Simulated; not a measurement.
Program: an electronic-structure code.

The input (input.yaml):

```yaml
crystal:
  lattice:
    - [5.154327, -3.004096, 0.0]
    - [5.154327, 3.004096, 0.0]
    - [-3.457196, 0.0, 4.909835]
  atoms:
    - { symbol: Li, position: [0.52127111, 0.04075671, 0.00135776] }
    - { symbol: Li, position: [0.01286836, 0.54163357, 0.01688686] }
    - { symbol: Li, position: [0.091185, -0.03523131, -0.0125145] }
    - { symbol: Li, position: [0.50788366, 0.44715563, -0.04085248] }
    - { symbol: Ti, position: [0.01527031, 0.00323148, 0.48985213] }
    - { symbol: V, position: [-0.01122333, 0.44240413, 0.49494049], spin: 1.5 }
    - { symbol: V, position: [0.50713218, 0.00272423, 0.50704015], spin: 1.5 }
    - { symbol: V, position: [0.48651149, 0.53073766, 0.49311001], spin: 1.5 }
    - { symbol: O, position: [0.73746482, 0.24034348, 0.71279066] }
    - { symbol: O, position: [0.23936343, 0.77190164, 0.71929715] }
    - { symbol: O, position: [0.250423, 0.23237241, 0.75246295] }
    - { symbol: O, position: [0.27632891, 0.26579567, 0.30850362] }
    - { symbol: O, position: [0.73275882, 0.77243391, 0.75251322] }
    - { symbol: O, position: [0.74736392, 0.76890192, 0.31856371] }
    - { symbol: O, position: [0.71146335, 0.2483757, 0.23750758] }
    - { symbol: O, position: [0.25733863, 0.76951692, 0.25958912] }
magnetization:
  spin_polarized: true
basis:
  ecutwfc: 420.0
kpoints:
  mp_grid: { grid: [2, 2, 2] }
hamiltonian:
  xc: pbe
  dispersion: d3bj
scf:
  occupations: { method: fermi_dirac, width: 0.05 }
  lower_state_search: "off"
  max_iter: 94
md:
  timestep: 10
  n_steps: 20
  ensemble: nvt_langevin
  temperature: 1440.0
  initial_velocities: maxwell_boltzmann
  seed: 291657
  pressure: 1.0
```

Run as:

```bash
$ dft run input.yaml --threads 1 --pin off --max-ram 3072MiB --backend cpu --events-out ev --progress --plain --runs-dir out
```

Task: What does the program answer?

Result: The program refused the input.

```
Error: invalid value for `md.pressure`: only applies to ensemble: npt_langevin — drop it or switch ensemble
```

Run time: the PBE-D3(BJ) dynamics run behind this (16 atoms in its input) lasted 0.02 s of wall time on one thread of Arm Neoverse V1. The host was shared, and the program was a development build.
